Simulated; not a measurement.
# W⁴⁺ in [Xe] 4f14 5d2: an all-electron calculation

Aim: the levels, the sizes of the orbitals and the parts of the energy of the tungsten ion W4+.

The numbers are computed with a radial shooting solver on a logarithmic mesh, Libxc functionals (scalar-relativistic Kohn-Sham, LDA (Slater exchange, Perdew-Zunger correlation), spin-polarised, spherical densities, finite nucleus; open shells are filled with parallel spins first), except any that are marked as measured or tabulated.

### Step 1. What is computed

| Quantity | Value |
| --- | --- |
| element | tungsten (Z = 74) |
| charge | +4 |
| electrons | 70 |
| configuration | [Xe] 4f14 5d2 |
| nuclear rms radius | 5.3658 fm |

Outer shells as boxes (Hund's rule):

W⁴⁺
```
[Xe] core
4f [↑↓][↑↓][↑↓][↑↓][↑↓][↑↓][↑↓]
5d [↑ ][↑ ][  ][  ][  ]
```

In the logs a row gives level, spin channel, occupation and eigenvalue; Etot, Ekin, Encl (electron-nucleus), Eh (Hartree) and Exc are energies, all in hartree; err is the last residual, it the number of iterations.

### Step 2. The run

Input:

```text
Z 74
configuration [Xe] 4f14 5d2
relativity scalar-relativistic
functional lda,pz
spin polarised
nucleus finite rms 5.3658 fm
c 137.035999084
```

Started as:

```
$ python run_ks.py task.json out
```

All runs below come from this command, one after another.

The log of the run:

```text
1s      1   1.0000       -2552.44429918
2s      1   1.0000        -441.96058875
2p      1   3.0000        -386.98494387
3s      1   1.0000        -103.00447420
3p      1   3.0000         -86.71671044
3d      1   5.0000         -67.91615469
4s      1   1.0000         -22.49926577
4p      1   3.0000         -17.15184899
4d      1   5.0000         -10.36437775
4f      1   7.0000          -2.83700244
5s      1   1.0000          -4.51506847
5p      1   3.0000          -3.17751708
5d      1   2.0000          -1.63531482
1s      2   1.0000       -2552.44432639
2s      2   1.0000        -441.95644776
2p      2   3.0000        -386.98151012
3s      2   1.0000        -103.00271248
3p      2   3.0000         -86.71482551
3d      2   5.0000         -67.91322300
4s      2   1.0000         -22.49530044
4p      2   3.0000         -17.14784989
4d      2   5.0000         -10.35945339
4f      2   7.0000          -2.82747017
5s      2   1.0000          -4.47951289
5p      2   3.0000          -3.13255091
5d      2   0.0000          -1.57967199
Etot -16127.364819727309
Ekin 17759.35342811576
Encl -39765.7553461464
Eh 6191.019279524012
Exc -311.9821812206809
err 1.4156885050244584e-08
it 15
```

It took 0.29 s on 1 thread of Intel Xeon Platinum 8488C, shared host; peak memory 0.24 GiB.

Residual by iteration: 2.4e+01, 1.1e+01, 1.4e+00, 1.8e+00, 2.1e-01, 6.5e-02, 4.1e-02, 7.5e-03, 1.5e-04, 6.7e-06, 5.1e-05, 5.6e-06, 2.3e-08, 1.4e-08, 1.4e-08.

### Step 3. Radial structure

Radial moments (bohr):

```csv
level,occupation,energy (eV),<r>,outermost maximum (interpolated),90 % within,nodes
1s down,1,-69456,0.01836,0.0115,0.0334,0
1s up,1,-69456,0.01836,0.0115,0.0334,0
2s up,1,-12026.4,0.07762,0.0657,0.120,1
2s down,1,-12026.2,0.07762,0.0657,0.120,1
2p up,3,-10530.4,0.06946,0.0539,0.113,0
2p down,3,-10530.3,0.06946,0.0539,0.113,0
3s up,1,-2802.9,0.2013,0.185,0.295,2
3s down,1,-2802.8,0.2013,0.185,0.295,2
3p up,3,-2359.7,0.2014,0.183,0.301,1
3p down,3,-2359.6,0.2014,0.183,0.301,1
3d up,5,-1848.1,0.1824,0.149,0.283,0
3d down,5,-1848.0,0.1824,0.149,0.283,0
4s up,1,-612.24,0.4499,0.421,0.646,3
4s down,1,-612.13,0.4499,0.421,0.646,3
4p up,3,-466.73,0.4783,0.441,0.695,2
4p down,3,-466.62,0.4783,0.441,0.695,2
4d up,5,-282.03,0.5116,0.452,0.767,1
4d down,5,-281.90,0.5115,0.452,0.767,1
5s up,1,-122.86,1.060,0.961,1.52,4
5s down,1,-121.89,1.056,0.959,1.51,4
5p up,3,-86.465,1.224,1.09,1.78,3
5p down,3,-85.241,1.219,1.08,1.77,3
4f up,7,-77.199,0.6057,0.428,1.00,0
4f down,7,-76.939,0.6033,0.428,0.998,0
5d up,2,-44.499,1.659,1.40,2.48,2
5d down,0,-42.985,1.660,1.40,2.48,2
```

The radial density on a logarithmic grid:

```
r (bohr)  4πr²ρ (e/bohr)
0.000784           5.257
 0.00120           10.10
 0.00185           19.00
 0.00284           33.88
 0.00434           55.30
 0.00669           80.83
  0.0102           98.96
  0.0157           98.21
  0.0241           89.75
  0.0371           110.2
  0.0571           136.2
  0.0872           110.1
   0.134           118.2
   0.205           101.6
   0.316           64.91
   0.483           70.46
   0.744           28.78
    1.15           13.70
    1.75           3.899
    2.70          0.3706
```

Electron localisation function: r (bohr), ELF and a bar.

```
 0.000679  1.00 ##############################
  0.00105  1.00 ##############################
  0.00160  1.00 ##############################
  0.00246  1.00 ##############################
  0.00376  1.00 ##############################
  0.00579  0.99 ##############################
  0.00885  0.98 #############################
   0.0136  0.87 ##########################
   0.0210  0.44 #############
   0.0321  0.39 ############
   0.0494  0.72 ######################
   0.0755  0.57 #################
    0.116  0.41 ############
    0.178  0.72 ######################
    0.274  0.27 ########
    0.422  0.69 #####################
    0.645  0.49 ###############
    0.993  0.45 ##############
     1.52  0.57 #################
     2.34  0.13 ####
     3.57  0.01
```

Radial Coulomb (F) and exchange (G) integrals, eV:

```
integral  shells   value
      F0  5d, 5d  14.787
      F2  5d, 5d   7.837
      F4  5d, 5d   5.227
      F0  5d, 4f  18.840
      F2  5d, 4f   4.580
      F4  5d, 4f   2.187
      G1  5d, 4f   1.788
      G3  5d, 4f   1.569
      G5  5d, 4f   1.226
      F0  5d, 5p  16.731
```

X-ray form factor f at sin θ/λ (1/Å): 0.05: 69.43, 0.15: 65.35, 0.25: 59.03, 0.4: 49.24, 0.6: 38.89, 1: 25.57, 1.5: 17.45.

### Step 4. Summary of results

```
                        quantity                   value
                    total energy     -16127.3648 hartree
exchange-correlation share of it                  1.93 %
                            −T/E                  1.1012
          highest occupied level       5d up, -44.499 eV
    most extended occupied level  5d up, <r> = 1.66 bohr
 radius at density 0.001 e/bohr³               3.14 bohr
    maxima of the radial density                       4
         ionisation energy, NIST     51.6 (semi-emp.) eV
```

**Reading.** The radial density shows 4 maxima for 5 occupied principal shells; where shells overlap, one shows as a shoulder or not at all. Relativity lifts −T/E to 1.101. The top level binds by 44.499 eV, 86 % of the NIST ionisation energy of 51.6 eV; the potential of a semilocal functional falls off too fast, so its top eigenvalue is too shallow. Open shells are spherical and high-spin; term and fine-structure splittings are not resolved. Spin-orbit splitting is averaged out at the scalar-relativistic level.
